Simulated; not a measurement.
# One shape, several levels: triplet CH2ClI

Aim: a comparison of 6 runs (U-r2SCAN/def2-SVPD, UB2PLYP/def2-SVPD, UCAM-B3LYP/def2-SVPD, UPBE/def2-SVPD, UPBE0/def2-SVPD, RPA@PBE/def2-SVPD) of triplet CH2ClI. 

Program for the calculation: unnamed code.

71 further runs of the same task are left out: 3 that didn't finish, 68 set aside as unsound or not needed.

**Experimental background.**

Chloroiodomethane has been studied in the gas phase by photoionisation. Mass-analysed threshold ionisation in earlier work gave an adiabatic ionisation energy of 9.7506 ± 0.0006 eV [1]. The onset of the parent-ion yield, measured with synchrotron radiation on an effusive beam at 298 K, is 9.71 ± 0.01 eV [1]. The source regards the two as consistent [1], though they differ by 0.04 eV, more than the stated uncertainties. The electron is removed from the iodine nonbonding orbitals, leaving the cation in its ground state [1].

Photoionisation efficiency curves from the same beam experiment gave appearance energies for the fragment ions. Loss of iodine, forming CH₂Cl⁺, begins at 10.79 ± 0.01 eV, and loss of chlorine, forming CH₂I⁺, at 11.66 ± 0.03 eV [1]. The source attributes the former to direct breaking of the C–I bond [1]. Spin–orbit coupling in the free iodine atom lowers this threshold by roughly 0.3 eV relative to a calculation that omits it.

I⁺ appears at 13.15 ± 0.19 eV and ICl⁺ at 15.01 ± 0.02 eV [1]. Both lie above the adiabatic thresholds calculated for barrierless dissociation, ICl⁺ by much the more [1], and they are upper limits to the reaction energies.

For the electronic ground state, earlier experimental work gave a C–Cl length of 1.774 Å, a C–I length of 2.137 Å and a Cl–C–I angle of 112.5° [1].

Sources

[1] "VUV Photofragmentation of Chloroiodomethane: The Iso-CH2I–Cl and Iso-CH2Cl–I Radical Cation Formation" (2020, doi:10.1021/acs.jpca.0c05754)

The runs below aren't set against these values.

## Step 1: The structure to begin with

The species is CH2ClI (5 atoms), meant as a triplet with charge 0. SMILES of the parent species: `ClCI`. Geometry: relaxed at PBE0-D4/def2-TZVP. That shape belongs to the parent species and isn't relaxed for this state.

Bond lengths: Cl1–C2 1.754 Å, C2–I3 2.135 Å, C2–H4 1.085 Å, C2–H5 1.085 Å. Angles: Cl1–C2–I3 113.9°, Cl1–C2–H4 109.1°, Cl1–C2–H5 109.1°, I3–C2–H4 106.6°, I3–C2–H5 106.6°, H4–C2–H5 111.6°.

## Step 2: A single-point energy at U-r2SCAN/def2-SVPD (core potential) (run 1)

File run.yaml:

```yaml
crystal:
  periodic: [false, false, false]
  atoms:
    - symbol: Cl
      position_ang: [-1.482060, 0.193760, 0.868050]
    - symbol: C
      position_ang: [-0.060630, 0.102140, -0.155090]
    - symbol: I
      position_ang: [1.553870, -1.000400, 0.702870]
    - symbol: H
      position_ang: [0.310770, 1.105040, -0.335830]
    - symbol: H
      position_ang: [-0.321930, -0.400540, -1.080000]
basis:
  gaussian: {orbitals: def2-SVPD}
magnetization: {spin_polarized: true, initial_magnetization: 2}
hamiltonian: {xc: r2scan}
accuracy: high
output: {orbitals: {seedname: orbitals}}
```

Command:

```sh
$ dft run run.yaml --threads 1 --pin off --max-ram 3480MiB --events-out events.jsonl --progress --plain --runs-dir runs
```

Output:

```text
Warning: RAYON_NUM_THREADS=1 ignored (pool sized by the plan → 1); use --threads N
Functional definition: r2SCAN
  name "r2SCAN"
  parameter k0 = 0.174
  parameter k1 = 0.065
  parameter a1 = 4.9479
  exchange = r2scan_x(k0 = k0, k1 = k1, a1 = a1)
  correlation = r2scan_c
2041 factors; integrals over basis functions are off by at most 4.1e-9 eV
mean field evaluation 1: about -21681.2795 eV, gradient 3.0e1 eV
mean field evaluation 2: about -21661.5651 eV, gradient 5.8e1 eV
mean field evaluation 4: about -21684.7031 eV, gradient 1.2e1 eV
mean field evaluation 8: about -21685.8630 eV, gradient 2.8e-1 eV
mean field evaluation 16: about -21685.8636 eV, gradient 3.3e-4 eV
mean field evaluation 32: about -21685.8636 eV, gradient 4.4e-7 eV
mean field evaluation 64: about -21685.8954 eV, gradient 4.3e-8 eV
mean field evaluation 96: about -21685.8291 eV, gradient 9.1e-1 eV
mean field evaluation 128: about -21685.8954 eV, gradient 1.2e-8 eV
mean field -21685.89541970 eV, -796.9419574463 hartree, gradient 1.2e-8 eV, S^2 2.006495; 8 other end points of the search recorded, 0 dependent functions left out
reference -21685.89543650 eV, -796.9419580634 hartree; 26, 24 occupied and 72, 74 virtual orbitals, 2041 factors
Total energy: -21685.89543650 eV, -796.9419580634 hartree
```

Run time: 3.2 min. Hardware: 1 thread of Arm Neoverse V1, shared host; peak memory 0.52 GiB.

## Step 3: A single-point energy at UB2PLYP/def2-SVPD (core potential) (run 2)

File molecule.yaml:

```yaml
crystal:
  periodic: [false, false, false]
  atoms:
    - symbol: Cl
      position_ang: [-1.482060, 0.193760, 0.868050]
    - symbol: C
      position_ang: [-0.060630, 0.102140, -0.155090]
    - symbol: I
      position_ang: [1.553870, -1.000400, 0.702870]
    - symbol: H
      position_ang: [0.310770, 1.105040, -0.335830]
    - symbol: H
      position_ang: [-0.321930, -0.400540, -1.080000]
basis:
  gaussian:
    orbitals: def2-SVPD
hamiltonian:
  xc: {name: B2PLYP}
accuracy: high
output: {orbitals: {seedname: orbitals}}
magnetization:
  spin_polarized: true
  initial_magnetization: 2
correlation:
  frozen_orbitals: {C: 1, Cl: 5, H: 0, I: 4}
```

Command:

```sh
$ dft run molecule.yaml --threads 1 --pin off --max-ram 3480MiB --events-out events.jsonl --progress --plain --runs-dir runs
```

Output, shortened:

```text
Warning: RAYON_NUM_THREADS=1 ignored (pool sized by the plan → 1); use --threads N
Functional definition: B2PLYP
  name "B2PLYP"
[...]
2041 factors; integrals over basis functions are off by at most 4.1e-9 eV
[...]
mean field -21667.64032741 eV, -796.2710951781 hartree, gradient 5.5e-8 eV, S^2 2.009008; 4 other end points of the search recorded, 0 dependent functions left out
10 core orbitals not correlated: weight in the atoms' cores, before any rotation towards them, 1.000 or more for the frozen orbitals, at most 0.000 for the correlated occupied ones
reference -21667.64034860 eV, -796.2710959569 hartree; 16, 14 occupied and 72, 74 virtual orbitals, 2041 factors
second order -13.72436590 eV of doubles, -0.00000000 eV of singles
Total energy: -21671.34592739 eV, -796.4072734658 hartree
```

Wall time 46 s (1 thread of Arm Neoverse V1, shared host); peak memory 0.51 GiB.

Runs 3 to 5 aren't shown in full; the table further down has their settings and results.

## Step 4: A single-point energy at RPA@PBE/def2-SVPD (core potential) (run 6)

File molecule.yaml:

```yaml
crystal:
  periodic: [false, false, false]
  atoms:
    - {symbol: Cl, position_ang: [-1.482060, 0.193760, 0.868050]}
    - {symbol: C, position_ang: [-0.060630, 0.102140, -0.155090]}
    - {symbol: I, position_ang: [1.553870, -1.000400, 0.702870]}
    - {symbol: H, position_ang: [0.310770, 1.105040, -0.335830]}
    - {symbol: H, position_ang: [-0.321930, -0.400540, -1.080000]}
basis:
  gaussian:
    orbitals: def2-SVPD
magnetization:
  spin_polarized: true
  initial_magnetization: 2
hamiltonian:
  xc: {name: PBE}
correlation:
  method: rpa
  frozen_orbitals: {C: 1, Cl: 5, H: 0, I: 4}
accuracy: high
```

Command:

```sh
$ dft run molecule.yaml --threads 1 --pin off --max-ram 3480MiB --events-out events.jsonl --progress --plain --runs-dir runs
```

Output, shortened:

```text
Warning: RAYON_NUM_THREADS=1 ignored (pool sized by the plan → 1); use --threads N
Functional definition: PBE
  name "PBE"
[...]
2041 factors; integrals over basis functions are off by at most 4.1e-9 eV
[...]
mean field -21677.38574789 eV, -796.6292327751 hartree, gradient 2.2e-8 eV, S^2 2.002155; 9 other end points of the search recorded, 0 dependent functions left out
10 core orbitals not correlated: weight in the atoms' cores, before any rotation towards them, 1.000 or more for the frozen orbitals, at most 0.000 for the correlated occupied ones
reference -21627.92394048 eV, -794.8115448794 hartree; 16, 14 occupied and 72, 74 virtual orbitals, 2041 factors
Total energy: -21646.73623872 eV, -795.5028840882 hartree
```

Wall time 3.5 min (1 thread of Arm Neoverse V1, shared host); peak memory 0.71 GiB.

## Step 5: The series

```tsv
run	level	frozen core orbitals	energy (Eh)	HOMO energy (eV)	⟨S²⟩	wall time
1	U-r2SCAN/def2-SVPD (core potential)	–	-796.941958	-2.99	2.006	3.2 min
2	UB2PLYP/def2-SVPD (core potential)	10	-796.407273	-4.63	2.009	46 s
3	UCAM-B3LYP/def2-SVPD (core potential)	–	-796.866632	-4.88	2.006	44 s
4	UPBE/def2-SVPD (core potential)	–	-796.629233	-2.74	2.002	2.8 min
5	UPBE0/def2-SVPD (core potential)	–	-796.694006	-3.76	2.005	73 s
6	RPA@PBE/def2-SVPD (core potential)	10	-795.502884	–	2.002	3.5 min
```

## Step 6: Results

| quantity | value |
| --- | --- |
| run 6: total energy | -795.50288 Eh |
| run 6: RPA correlation energy (valence) | -691.3 mEh |
| run 6: ⟨S²⟩ of the reference determinant | 2.002 |

Totals of different functionals can't be ranked against each other. All runs together took 12 min, the longest 3.5 min.
